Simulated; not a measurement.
# BGeO+ (singlet): trial inputs and their diagnosis

4 inputs are run for BGeO+ (singlet) as typed; the log has to tell whether the result can be used and what must change.

Computed with an electronic-structure code, Gaussian basis. Level: the settings change from run to run.

15 further runs of the same task are left out: 7 that didn't finish, 8 set aside as unsound or not needed. Runs told in other sessions of the task aren't counted.

## Step 1: The system

The geometry is a PBE0/def2-TZVP stationary point (not a proven minimum) of the parent state, kept for this charge and spin. No spin-orbit coupling is included. The filled d shell of Ge may be among the frozen orbitals whatever the setting's name suggests.

3 atoms, charge 1, spin multiplicity 1.

Atoms are counted from 1 here; the program's logs count them from 0.

Bond lengths: Ge1–B2 2.094 Å, B2–O3 1.207 Å. Angles: Ge1–B2–O3 180.0°.

## Step 2: Input 1

File in.yaml:

```yaml
crystal:
  periodic: [false, false, false]
  atoms:
    - {symbol: Ge, position_ang: [0.000000, 0.000000, 1.798600]}
    - {symbol: B, position_ang: [0.000000, 0.000000, -0.295700]}
    - {symbol: O, position_ang: [0.000000, 0.000000, -1.502900]}
basis:
  gaussian: {orbitals: STO-3G}
total_charge: 1
correlation: {method: fic_mrcisd_q, electrons: all, active_space: {window: {electrons: 2, orbitals: 2}}}
magnetization: {spin_polarized: true, initial_magnetization: 0}
```

Run with:

```
> dft run in.yaml --threads 1 --pin off --events-out ev --progress --plain --max-ram 2393MiB
```

Standard output:

```text
Error: invalid value for `correlation.active_space`: it starts from restricted Hartree–Fock orbitals; set hamiltonian.xc: hf without magnetization.spin_polarized
```

It took 0.03 s on 1 thread of Intel Xeon at 2.80GHz, shared host.

**Diagnosis.** The run was refused. An active space is asked on unrestricted orbitals. To mend it, drop spin_polarized: true.

## Step 3: Input 2

File in.yaml:

```yaml
crystal:
  periodic: [false, false, false]
  atoms:
    - {symbol: Ge, position_ang: [0.000000, 0.000000, 1.798600]}
    - {symbol: B, position_ang: [0.000000, 0.000000, -0.295700]}
    - {symbol: O, position_ang: [0.000000, 0.000000, -1.502900]}
basis:
  gaussian: {orbitals: cc-pVDZ}
total_charge: 1
magnetization: {spin_polarized: false}
correlation: {method: sc_nevpt2, electrons: outside_noble_gas}
accuracy: high
output: {forces: true}
```

The command is unchanged.

Standard output:

```text
Error: this correlation method needs an active space: name one as the reference
```

Run time: 0.03 s. Hardware: 1 thread of Intel Xeon at 2.80GHz, shared host.

Diagnosis: The run was refused. This method needs an active space and has none. To mend it, add an active_space block.

## Step 4: Input 3

File in.yaml:

```yaml
crystal:
  periodic: [false, false, false]
  atoms:
    - {symbol: Ge, position_ang: [0.000000, 0.000000, 1.798600]}
    - {symbol: B, position_ang: [0.000000, 0.000000, -0.295700]}
    - {symbol: O, position_ang: [0.000000, 0.000000, -1.502900]}
basis:
  gaussian: {orbitals: cc-pVDZ}
total_charge: 1
correlation: {method: sc_nevpt2, electrons: all, active_space: {window: {electrons: 50, orbitals: 14}}}
```

Launched as before.

Standard output:

```text
Functional definition: HF
  name "HF"
  cite "Fock, Z. Phys. 61, 126 (1930) doi:10.1007/BF01340294"
  parent pbe
  exchange = exact_x
  correlation = 0
589 factors; integrals over basis functions are off by at most 7.9e-4 eV
mean field evaluation 1: about -59160.8106 eV, gradient 7.4e1 eV
mean field evaluation 2: about -59161.0522 eV, gradient 7.4e1 eV
mean field evaluation 4: about -59172.7661 eV, gradient 1.4e1 eV
mean field evaluation 8: about -59173.8217 eV, gradient 1.1e0 eV
mean field evaluation 16: about -59173.8318 eV, gradient 3.0e-6 eV
mean field evaluation 32: about -59173.8318 eV, gradient 2.9e-6 eV
mean field -59173.83183372 eV, -2174.5982104254 hartree, gradient 2.9e-6 eV, S^2 0.000000; 2 other end points of the search recorded, 0 dependent functions left out
reference -59173.83183372 eV, -2174.5982104254 hartree; 22, 22 occupied and 33, 33 virtual orbitals, 589 factors
Error: 50 electrons in 14 orbitals form no window around the highest filled level of the reference
```

It took 2.1 s on 1 thread of Intel Xeon at 2.80GHz, shared host.

What is wrong: The run stopped with an error. The active window can't be built from these electrons and orbitals. Fix: choose counts that fit the spin, the electrons and the basis.

## Step 5: Input 4

File in.yaml:

```yaml
crystal:
  periodic: [false, false, false]
  atoms:
    - {symbol: Ge, position_ang: [0.000000, 0.000000, 1.798600]}
    - {symbol: B, position_ang: [0.000000, 0.000000, -0.295700]}
    - {symbol: O, position_ang: [0.000000, 0.000000, -1.502900]}
basis:
  gaussian: {orbitals: cc-pVDZ}
total_charge: 1
correlation: {active_space: {window: {electrons: 2, orbitals: 2}, states: [{multiplicity: 1, irrep: Sigma, weights: [1]}]}}
```

Launched as before.

Standard output:

```text
Functional definition: HF
  name "HF"
  cite "Fock, Z. Phys. 61, 126 (1930) doi:10.1007/BF01340294"
  parent pbe
  exchange = exact_x
  correlation = 0
991 factors; integrals over basis functions are off by at most 1.8e-7 eV
mean field evaluation 1: about -59160.8035 eV, gradient 7.4e1 eV
mean field evaluation 2: about -59161.0490 eV, gradient 7.4e1 eV
mean field evaluation 4: about -59172.7651 eV, gradient 1.4e1 eV
mean field evaluation 8: about -59173.8215 eV, gradient 1.1e0 eV
mean field evaluation 16: about -59173.8319 eV, gradient 8.8e-7 eV
mean field evaluation 32: about -59173.8319 eV, gradient 8.4e-7 eV
mean field -59173.83189654 eV, -2174.5982127340 hartree, gradient 8.4e-7 eV, S^2 0.000000; 2 other end points of the search recorded, 0 dependent functions left out
reference -59173.83189654 eV, -2174.5982127340 hartree; 22, 22 occupied and 33, 33 virtual orbitals, 991 factors
Error: the irrep Sigma is not accepted for these orbitals, which take A1, B1, B2, A2, or 1 to 4
```

Wall time 2.8 s (1 thread of Intel Xeon at 2.80GHz, shared host).

Diagnosis: The run stopped with an error. The symmetry label isn't among those of the (sub)group in which the program labels its orbitals. To mend it, name an irrep that the log lists.

## Step 6: How the runs ended

| input | level | ended | cause | time |
| --- | --- | --- | --- | --- |
| 1 | MRCISD+Q(2,2)/STO-3G | refused | an active space is asked on unrestricted orbitals | 0.03 s |
| 2 | 'sc_nevpt2'/cc-pVDZ | refused | this method needs an active space and has none | 0.03 s |
| 3 | NEVPT2(50,14)/cc-pVDZ | stopped by an error | the active window can't be built from these electrons and orbitals | 2.1 s |
| 4 | CASSCF(2,2)/cc-pVDZ | stopped by an error | the symmetry label isn't among those of the (sub)group in which the program labels its orbitals | 2.8 s |

2 refused, 2 stopped by an error.
